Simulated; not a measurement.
# MgO2: an energy map of one atom

The task, for MgO2: map the energy of atom 2 (O) over a plane.

Program: an electronic-structure code. Level of theory: DFT r2SCAN, scalar-relativistic, plane waves, PAW. These are calculated values, not measurements.

## (1) Starting point

The structure is trigonal, space group R-3m (No. 166). The conventional cell has a = 3.210 Å, b = 3.210 Å, c = 10.482 Å, α = 90.00°, β = 90.00°, γ = 120.00°. Mg (site symmetry -3m) is surrounded by 6 O at 2.11 Å. O (site symmetry 3m) is surrounded by 1 O at 1.49 Å and 3 Mg at 2.11 Å.

Coordinates:

```cif
data_structure
_symmetry_space_group_name_H-M 'P 1'
_symmetry_Int_Tables_number 1
_cell_length_a 3.9549
_cell_length_b 3.9549
_cell_length_c 3.9549
_cell_angle_alpha 47.878
_cell_angle_beta 47.878
_cell_angle_gamma 47.878
_cell_volume 31.17
loop_
_atom_site_label
_atom_site_type_symbol
_atom_site_fract_x
_atom_site_fract_y
_atom_site_fract_z
_atom_site_occupancy
Mg1 Mg 0.00000 0.00000 0.00000 1
O1 O 0.42879 0.42879 0.42879 1
O2 O 0.57121 0.57121 0.57121 1
```

It goes back to an entry of the Materials Project, which need not be the stable form.

No relaxation comes first: the listed cell is the starting point.

## (2) Zero of energy

The reference gives a free energy of -3063.7041 eV, pressure -5.44 GPa, largest force 0.216 eV/Å and gap on the mesh 2.95 eV. It was computed beforehand with the settings of the runs below.

## (3) Setting up an energy map of one atom

Atom 2 (O) is moved by p along (1.000, 0.000, 0.000) and q along (0.000, 0.000, 1.000) (Å), all else fixed; its images in the other cells move with it. Points alike by symmetry are run once.

## (4) At p = -0.200, q = -0.200

Contents of input.yaml:

```yaml
crystal:
  lattice:
    - [1.604761016, 0.9265092046, 3.4939788749]
    - [-1.604761016, 0.9265092046, 3.4939788749]
    - [0.0, -1.8530184092, 3.4939788749]
  atoms:
    - { symbol: Mg, position: [0.0, 0.0, 0.0] }
    - { symbol: O, position: [0.3473909819, 0.472020131, 0.4097055565] }
    - { symbol: O, position: [0.571214, 0.571214, 0.571214] }
basis:
  ecutwfc: 500
kpoints:
  mp_grid: { grid: [12, 12, 12] }
hamiltonian:
  xc: r2scan
scf:
  occupations: { method: gaussian, width: 0.05 }
output:
  forces: true
  stress: true
  eigenvalues: true
```

The run is started by

```console
$ dft run input.yaml --threads 1 --pin off --max-ram 2560MiB --backend cpu --events-out ev --progress --plain --runs-dir out
```

Output, cut to the lines that bear on the results:

```text
Warning: RAYON_NUM_THREADS=1 ignored (pool sized by the plan → 1); use --threads N
[...]
Pseudopotentials: kind: paw
Pseudopotential: Mg, paw, valence charge 10, recommended cutoff 500 eV (meta_gga), Mg.paw
Pseudopotential: O, paw, valence charge 6, recommended cutoff 500 eV (meta_gga), O.paw
Functional definition: r2SCAN
[...]
Crystal: 3 atoms, lattice volume = 31.170 Å³
Basis set: ecut = 500 eV, 775 PW (Γ), exchange–correlation on 120×120×120 points (64 copies of the dense FFT grid, shifted against one another)
Bands: 15, of which v1, the nominal top of the filled ones, is band 11 counted from 1 (10 counted from 0)
Symmetry: 1 space group operations
Space group: P1 (ITA 1), of the structure as read, at distance tolerance 3.1e-5 Å
k-points: 868 of 1728 (time reversal used)
[...]
SCF iter   1: F=—  HF=-3063.021258 eV  |F-HF|=—  |Δ(HF+E_count)|=         —  Δρ=1.48e-2  dr2=1.98e-2  dr2_τ=1.02e-1  ethr=1.77e-3  ⟨swp⟩=5.5  Hψ=70765  notcnv=0
[...]
SCF iter   7: F=-3063.095453 eV  HF=-3063.095453 eV  |F-HF|=8.41e-10  |Δ(HF+E_count)|=   4.02e-7  Δρ=8.80e-6  dr2=8.99e-9  dr2_τ=1.66e-9  ethr=4.55e-10  ⟨swp⟩=5.0  Hψ=55979  notcnv=0
[...]
SCF converged after 7 iterations
Free energy (F): -3063.095453 eV
[...]
E sigma→0 (E₀):  -3063.095453 eV
Fermi energy:    5.945529 eV
[...]
--- Forces (eV/Å), atoms counted from 1 ---
  atom   1  Mg    -1.47542651     0.52423055    -0.99171319
  atom   2  O      1.86974019    -0.57787353     3.86319688
  atom   3  O     -0.39432470     0.05365056    -2.87151229
[...]
--- Stress (GPa, compression-positive) ---
        5.434697      -7.642633       2.490222
       -7.642633       4.153897      -2.374122
        2.490255      -2.374125     -19.684174
  P = ⅓ Tr σ = -3.3652 GPa (-33.652 kbar)
--- Band table (eV; the first three rows and the last of 868) ---
  k-point 0: bands = ["-70.0740", "-35.2101", "-35.1729", "-35.1662", "-15.2676", "-10.4622", "-0.8608", "2.8227", "3.2195", "4.0247", "4.2237", "8.7034", "11.2642", "18.7094", "21.4142"]
[...]
```

It took 90 s on 1 thread of AMD EPYC (Zen 3), shared host; peak memory 0.92 GiB.

## (5) p = -0.200, q = 0.000

Changes to input.yaml since step 4:

```diff
@@ -7,3 +7,3 @@
     - { symbol: Mg, position: [0.0, 0.0, 0.0] }
-    - { symbol: O, position: [0.3473909819, 0.472020131, 0.4097055565] }
+    - { symbol: O, position: [0.3664714254, 0.4911005746, 0.428786] }
     - { symbol: O, position: [0.571214, 0.571214, 0.571214] }
```

The run is started by

```console
$ dft run input.yaml --threads 1 --pin off --max-ram 2560MiB --backend cpu --events-out ev --progress --plain --runs-dir out
```

Output, cut to the lines that bear on the results:

```text
Warning: RAYON_NUM_THREADS=1 ignored (pool sized by the plan → 1); use --threads N
[...]
[... 4 set-up lines as earlier in the session ...]
[...]
Crystal: 3 atoms, lattice volume = 31.170 Å³
Basis set: ecut = 500 eV, 775 PW (Γ), exchange–correlation on 120×120×120 points (64 copies of the dense FFT grid, shifted against one another)
Bands: 15, of which v1, the nominal top of the filled ones, is band 11 counted from 1 (10 counted from 0)
[... 2 set-up lines as earlier in the session ...]
k-points: 868 of 1728 (time reversal used)
[...]
SCF iter   1: F=—  HF=-3063.532529 eV  |F-HF|=—  |Δ(HF+E_count)|=         —  Δρ=1.07e-2  dr2=1.15e-2  dr2_τ=1.29e-1  ethr=1.77e-3  ⟨swp⟩=5.4  Hψ=71291  notcnv=0
[...]
SCF iter   7: F=-3063.605059 eV  HF=-3063.605059 eV  |F-HF|=2.71e-9  |Δ(HF+E_count)|=   2.28e-7  Δρ=9.42e-6  dr2=1.11e-8  dr2_τ=1.67e-9  ethr=4.55e-10  ⟨swp⟩=5.4  Hψ=56364  notcnv=0
[...]
SCF converged after 7 iterations
Free energy (F): -3063.605059 eV
[...]
E sigma→0 (E₀):  -3063.605059 eV
Fermi energy:    7.347190 eV
[...]
--- Forces (eV/Å), atoms counted from 1 ---
  atom   1  Mg    -0.78888095     0.28326642    -0.26236354
  atom   2  O      1.03812072    -0.33017639     0.73998756
  atom   3  O     -0.24922628     0.04690673    -0.47755828
[...]
--- Stress (GPa, compression-positive) ---
       -3.049579      -3.623894       2.392042
       -3.623890      -3.769361      -1.513886
        2.392021      -1.513886      -8.309959
  P = ⅓ Tr σ = -5.0430 GPa (-50.430 kbar)
--- Band table (eV; the first three rows and the last of 868) ---
  k-point 0: bands = ["-70.2172", "-35.3412", "-35.3126", "-35.3111", "-16.2168", "-9.5882", "-1.5774", "2.4381", "2.6728", "5.0025", "5.0895", "11.2097", "11.3944", "18.8840", "21.1048"]
[...]
```

Run time: 1.8 min. Hardware: 1 thread of AMD EPYC (Zen 3), shared host; peak memory 0.92 GiB.

## (6) Point p = -0.200, q = 0.200

Changes to input.yaml since step 5:

```diff
@@ -7,3 +7,3 @@
     - { symbol: Mg, position: [0.0, 0.0, 0.0] }
-    - { symbol: O, position: [0.3664714254, 0.4911005746, 0.428786] }
+    - { symbol: O, position: [0.385551869, 0.5101810181, 0.4478664435] }
     - { symbol: O, position: [0.571214, 0.571214, 0.571214] }
```

The run is started by

```console
$ dft run input.yaml --threads 1 --pin off --max-ram 2560MiB --backend cpu --events-out ev --progress --plain --runs-dir out
```

Output, cut to the lines that bear on the results:

```text
Warning: RAYON_NUM_THREADS=1 ignored (pool sized by the plan → 1); use --threads N
[...]
[... 4 set-up lines as earlier in the session ...]
[...]
Crystal: 3 atoms, lattice volume = 31.170 Å³
Basis set: ecut = 500 eV, 775 PW (Γ), exchange–correlation on 120×120×120 points (64 copies of the dense FFT grid, shifted against one another)
Bands: 15, of which v1, the nominal top of the filled ones, is band 11 counted from 1 (10 counted from 0)
[... 2 set-up lines as earlier in the session ...]
k-points: 868 of 1728 (time reversal used)
[...]
SCF iter   1: F=—  HF=-3062.977379 eV  |F-HF|=—  |Δ(HF+E_count)|=         —  Δρ=1.06e-2  dr2=1.56e-2  dr2_τ=1.97e-1  ethr=1.77e-3  ⟨swp⟩=5.5  Hψ=71533  notcnv=0
[...]
SCF iter   7: F=-3063.060159 eV  HF=-3063.060159 eV  |F-HF|=6.19e-10  |Δ(HF+E_count)|=   1.41e-8  Δρ=5.54e-6  dr2=3.36e-9  dr2_τ=6.31e-10  ethr=4.55e-10  ⟨swp⟩=5.0  Hψ=55563  notcnv=0
[...]
SCF converged after 7 iterations
Free energy (F): -3063.060159 eV
[...]
E sigma→0 (E₀):  -3063.060159 eV
Fermi energy:    8.999118 eV
[...]
--- Forces (eV/Å), atoms counted from 1 ---
  atom   1  Mg    -0.33934494     0.13183211     0.47838560
  atom   2  O     -0.53239072    -0.19558080    -7.48406429
  atom   3  O      0.87172987     0.06374648     7.00559119
[...]
--- Stress (GPa, compression-positive) ---
       -7.872588      -0.983732       7.517364
       -0.983731      -9.177613      -0.788992
        7.517375      -0.788999      34.823904
  P = ⅓ Tr σ = 5.9246 GPa (59.246 kbar)
--- Band table (eV; the first three rows and the last of 868) ---
  k-point 0: bands = ["-70.3395", "-35.4597", "-35.4326", "-35.4292", "-18.3458", "-8.3550", "-2.2635", "1.5070", "1.6256", "6.3168", "6.3708", "11.2374", "15.5154", "19.3258", "19.6039"]
[...]
```

It took 1.8 min on 1 thread of AMD EPYC (Zen 3), shared host; peak memory 0.92 GiB.

## (7) At p = 0.000, q = -0.200

Changes to input.yaml since step 6:

```diff
@@ -7,3 +7,3 @@
     - { symbol: Mg, position: [0.0, 0.0, 0.0] }
-    - { symbol: O, position: [0.385551869, 0.5101810181, 0.4478664435] }
+    - { symbol: O, position: [0.4097055565, 0.4097055565, 0.4097055565] }
     - { symbol: O, position: [0.571214, 0.571214, 0.571214] }
@@ -21 +21,5 @@
   eigenvalues: true
+  write_density: true
+  write_potential: true
+  elf: true
+  volumetric_format: npy
```

The run is started by

```console
$ dft run input.yaml --threads 1 --pin off --max-ram 2560MiB --backend cpu --events-out ev --progress --plain --runs-dir out
```

Output:

```text
Warning: RAYON_NUM_THREADS=1 ignored (pool sized by the plan → 1); use --threads N
Engine: dft, x86_64-unknown-linux-gnu
[... 4 set-up lines as earlier in the session ...]
  parameter k0 = 0.174
  parameter k1 = 0.065
  parameter a1 = 4.9479
  exchange = r2scan_x(k0 = k0, k1 = k1, a1 = a1)
  correlation = r2scan_c
Crystal: 3 atoms, lattice volume = 31.170 Å³
Basis set: ecut = 500 eV, 775 PW (Γ), exchange–correlation on 120×120×120 points (64 copies of the dense FFT grid, shifted against one another)
Bands: 15, of which v1, the nominal top of the filled ones, is band 11 counted from 1 (10 counted from 0)
Symmetry: 6 space group operations
Space group: R3m (ITA 160), of the structure as read, at distance tolerance 3.1e-5 Å
k-points: 189 of 1728 (time reversal used)
Non-local potential: Mg, projectors of the file, l = 0: 3, l = 1: 2, l = 2: 1
Non-local potential: O, projectors of the file, l = 0: 2, l = 1: 2, l = 2: 1
PAW form: soft (Blöchl's): semilocal exchange-correlation on the pseudo side does not see the compensation charge
PAW frozen core: Mg, regenerated for the run's functional (the file was generated under x = pbe(κ = 0.804, μ = 0.2195149727645171), c = pbe(β = 0.06672455060314922))
PAW frozen core: O, regenerated for the run's functional (the file was generated under x = pbe(κ = 0.804, μ = 0.2195149727645171), c = pbe(β = 0.06672455060314922))
PAW one-centre angular grid: Mg, 302 points (default); XC on 224 Gauss nodes
PAW one-centre angular grid: O, 302 points (default); XC on 160 Gauss nodes
Initial density: superposition of atomic densities (neutral atoms: chi_scale 0, normalization atom), corrected by the library's trained network
Initial wavefunctions: pseudopotential atomic-orbital guess
Functional: x = r2scan, c = r2scan; τ floored in thin density (d = 2e-4 eV/Å³)
SCF iter   1: F=—  HF=-3063.202327 eV  |F-HF|=—  |Δ(HF+E_count)|=         —  Δρ=1.43e-2  dr2=1.88e-2  dr2_τ=1.02e-1  ethr=1.77e-3  ⟨swp⟩=5.4  Hψ=15393  notcnv=0
preconditioner: auto → none  [insulator: Δε(μ)=1.514 eV  Ē_g=17.021 eV  σ=0.050 eV  W_gap=1.00  n_scr=14 (ndim 8)  ℏωp=24.9 eV  f_vac=0.052  D(μ)=0.00/eV (n_scr^D=0)  ε∞_Penn≈3.1]
SCF iter   2: F=—  HF=-3063.276931 eV  |F-HF|=—  |Δ(HF+E_count)|=   7.46e-2  Δρ=7.18e-3  dr2=5.14e-3  dr2_τ=4.21e-4  ethr=8.56e-5  ⟨swp⟩=2.0  Hψ=7000  notcnv=0
SCF iter   3: F=—  HF=-3063.278552 eV  |F-HF|=—  |Δ(HF+E_count)|=   1.62e-3  Δρ=5.47e-3  dr2=7.93e-3  dr2_τ=8.73e-4  ethr=2.34e-5  ⟨swp⟩=2.0  Hψ=4826  notcnv=0
SCF iter   4: F=—  HF=-3063.276930 eV  |F-HF|=—  |Δ(HF+E_count)|=   1.62e-3  Δρ=8.98e-4  dr2=1.41e-4  dr2_τ=2.31e-5  ethr=2.34e-5  ⟨swp⟩=2.0  Hψ=4251  notcnv=0
SCF iter   5: F=—  HF=-3063.276910 eV  |F-HF|=—  |Δ(HF+E_count)|=   1.95e-5  Δρ=2.01e-4  dr2=5.30e-6  dr2_τ=1.87e-6  ethr=6.40e-7  ⟨swp⟩=2.1  Hψ=3823  notcnv=0
SCF iter   6: F=—  HF=-3063.276911 eV  |F-HF|=—  |Δ(HF+E_count)|=   1.04e-6  Δρ=6.07e-5  dr2=3.64e-7  dr2_τ=7.67e-8  ethr=2.41e-8  ⟨swp⟩=2.7  Hψ=4556  notcnv=0
SCF iter   7: F=-3063.276912 eV  HF=-3063.276912 eV  |F-HF|=5.82e-9  |Δ(HF+E_count)|=   3.90e-7  Δρ=1.13e-5  dr2=1.72e-8  dr2_τ=2.23e-9  ethr=4.55e-10  ⟨swp⟩=9.0  Hψ=20312  notcnv=0
SCF 1 converged in 7 iterations: F = -3063.276912 eV  dr2 = 1.72e-8
SCF converged after 7 iterations
Free energy (F): -3063.276912 eV
Harris-Foulkes:  -3063.276912 eV  (|F-HF|=5.82e-9)
Internal energy: -3063.276912 eV  (E = F + TS)
E sigma→0 (E₀):  -3063.276912 eV
Fermi energy:    5.956822 eV
--- Per-component energies (eV) ---
  E_band       = -378.887758
  E_kinetic    = 425.094784
  E_local      = -2151.816224  (includes V_loc(G=0)·N_el)
  E_nonlocal   = 190.812696
  E_hartree    = 752.873962
  E_xc         = -173.605870
  E_vxc        = -250.916403  (∫ρ·V_xc dr)
  E_paw        = -614.423083  (= ΣΔE_a)
  E_vpaw       = -114.403487  (= ΣTr[D̂ρ^β])
  E_aug_tail   = 0.002122  (compensation charges beyond the density's cutoff)
  E_vtau       = 16.590986  (kinetic-family band-sum trace: ∫τ·v_τ [+ j·A + Jᵃ·Aᵃ] dr)
  E_ewald      = -1492.125209
  E_core_change = -0.090090  (= ΣΔE_core)
  E_smearing   = -0.000000  (= −TS)
  E_closure    = 0.000000  (closes the sum)
  Σ components = -3063.276912   (vs F -3063.276912, Δ=0.00e0)
--- Forces (eV/Å), atoms counted from 1 ---
  atom   1  Mg     0.00000000     0.00000000    -0.62219188
  atom   2  O      0.00000000     0.00000000     3.52270993
  atom   3  O      0.00000000    -0.00000000    -2.90055677
  max |Σ_I F_I| component: 3.87e-5 eV/Å
--- Stress (GPa, compression-positive) ---
        2.453768       0.000000       0.000000
        0.000000       2.453768       0.000000
        0.000000       0.000000     -20.287954
  P = ⅓ Tr σ = -5.1268 GPa (-51.268 kbar)
--- Band table (eV; the first three rows and the last of 189) ---
  k-point 0: bands = ["-70.0692", "-35.2076", "-35.1606", "-35.1606", "-15.2878", "-10.4013", "-0.8566", "3.0166", "3.0166", "4.1607", "4.1607", "8.7818", "11.2972", "18.8727", "21.8999"]
  k-point 1: bands = ["-70.0690", "-35.2072", "-35.1632", "-35.1611", "-15.2443", "-10.4265", "-0.8139", "2.7792", "2.9956", "4.1315", "4.1453", "8.7715", "11.6032", "18.9828", "21.1471"]
  k-point 2: bands = ["-70.0686", "-35.2063", "-35.1703", "-35.1626", "-15.1226", "-10.4970", "-0.7002", "2.1959", "2.9401", "4.0512", "4.1100", "8.7366", "12.3875", "19.2348", "19.9560"]
  k-point 188: bands = ["-70.0691", "-35.2112", "-35.1607", "-35.1607", "-14.3274", "-12.2367", "1.6903", "2.2293", "2.2293", "5.1833", "5.1833", "6.7289", "12.0593", "16.4180", "21.2493"]
```

Wall time 25 s (1 thread of AMD EPYC (Zen 3), shared host); peak memory 0.53 GiB.

The maps below are laid out on this run's own conventional cell (a, b, c = 3.210, 3.210, 10.482 Å).

Density in a lattice plane of the grid's cell (edges 3.21 and 10.48 Å, at 0.000 of the third edge), which holds Mg and O.

Ten even steps from '0' (0.02 e/Å³) to '9' (31.50 e/Å³):
```
10000000
00000000
00000000
00000000
00000000
00000000
00000000
21000001
00000000
00000000
11000001
10000000
00000000
00000000
00000000
00000000
00000000
00000000
10000000
92000002
```
Columns run along the first of these edges and rows up along the second, over one cell in 8 and 20 even steps from the bottom left corner. Atoms in the plane (fractional): Mg at (0.00, 0.00), O at (1.00, 0.59), O at (1.00, 0.43).

ELF in the same plane.

Ten even steps from '0' (0.01) to '9' (0.86):
```
42068602
00267620
00001000
00156510
00389830
10011100
78500058
39930399
58620268
74100014
39930399
59920299
55200025
00133310
00389830
00023200
00123210
00388830
42045402
14000004
```
Columns run along the first of these edges and rows up along the second, over one cell in 8 and 20 even steps from the bottom left corner. Atoms in the plane (fractional): Mg at (0.00, 0.00), O at (1.00, 0.59), O at (1.00, 0.43).

Both are smooth fields of the valence electrons: close to the nuclei they are not physical.

Maxima of ELF outside the ion cores: 0.90 on the O–Mg line, 0.7 Å from O; 0.90 in the shell around O, 0.6 Å from O; 0.89 beside O, off the lines to its neighbours, 0.6 Å from O.

## (8) Point p = 0.000, q = 0.200

Changes to input.yaml since step 7:

```diff
@@ -7,3 +7,3 @@
     - { symbol: Mg, position: [0.0, 0.0, 0.0] }
-    - { symbol: O, position: [0.4097055565, 0.4097055565, 0.4097055565] }
+    - { symbol: O, position: [0.4478664435, 0.4478664435, 0.4478664435] }
     - { symbol: O, position: [0.571214, 0.571214, 0.571214] }
@@ -21,5 +21 @@
   eigenvalues: true
-  write_density: true
-  write_potential: true
-  elf: true
-  volumetric_format: npy
```

The run is started by

```console
$ dft run input.yaml --threads 1 --pin off --max-ram 2560MiB --backend cpu --events-out ev --progress --plain --runs-dir out
```

Output, cut to the lines that bear on the results:

```text
[...]
SCF converged after 7 iterations
Free energy (F): -3062.995531 eV
[...]
E sigma→0 (E₀):  -3062.995531 eV
Fermi energy:    9.001749 eV
[...]
--- Forces (eV/Å), atoms counted from 1 ---
  atom   1  Mg     0.00000000     0.00000000     0.66445225
  atom   2  O      0.00000000    -0.00000000    -8.75116196
  atom   3  O      0.00000000     0.00000000     8.08663107
[...]
--- Stress (GPa, compression-positive) ---
       -9.889403       0.000000       0.000000
        0.000000      -9.889403       0.000000
       -0.000000       0.000000      42.641899
  P = ⅓ Tr σ = 7.6210 GPa (76.210 kbar)
--- Band table (eV; the first three rows and the last of 189) ---
  k-point 0: bands = ["-70.3017", "-35.4205", "-35.3932", "-35.3932", "-18.5652", "-8.2301", "-2.2940", "1.4670", "1.4670", "6.4866", "6.4866", "11.2572", "15.7485", "19.1787", "20.0073"]
[...]
```

Run time: 17 s. Hardware: 1 thread of AMD EPYC (Zen 3), shared host; peak memory 0.54 GiB.

## (9) Point p = -0.200, q = -0.100

Changes to input.yaml since step 8:

```diff
@@ -7,3 +7,3 @@
     - { symbol: Mg, position: [0.0, 0.0, 0.0] }
-    - { symbol: O, position: [0.4478664435, 0.4478664435, 0.4478664435] }
+    - { symbol: O, position: [0.3569312037, 0.4815603528, 0.4192457782] }
     - { symbol: O, position: [0.571214, 0.571214, 0.571214] }
```

The run is started by

```console
$ dft run input.yaml --threads 1 --pin off --max-ram 2560MiB --backend cpu --events-out ev --progress --plain --runs-dir out
```

Output, cut to the lines that bear on the results:

```text
[...]
SCF converged after 7 iterations
Free energy (F): -3063.426913 eV
[...]
E sigma→0 (E₀):  -3063.426913 eV
Fermi energy:    6.572806 eV
[...]
--- Forces (eV/Å), atoms counted from 1 ---
  atom   1  Mg    -1.10228729     0.39188406    -0.63751698
  atom   2  O      1.49190240    -0.43761887     2.66920706
  atom   3  O     -0.38961082     0.04573791    -2.03168732
[...]
--- Stress (GPa, compression-positive) ---
        0.832136      -5.443960       2.144223
       -5.443954      -0.080553      -1.932419
        2.144232      -1.932426     -16.523444
  P = ⅓ Tr σ = -5.2573 GPa (-52.573 kbar)
--- Band table (eV; the first three rows and the last of 868) ---
  k-point 0: bands = ["-70.1454", "-35.2746", "-35.2427", "-35.2389", "-15.6329", "-10.0762", "-1.2181", "2.6854", "2.9973", "4.4675", "4.6030", "9.8797", "11.2402", "18.7627", "21.3474"]
[...]
```

Wall time 94 s (1 thread of AMD EPYC (Zen 3), shared host); peak memory 0.92 GiB.

(Part 1 of 2 ends here.)
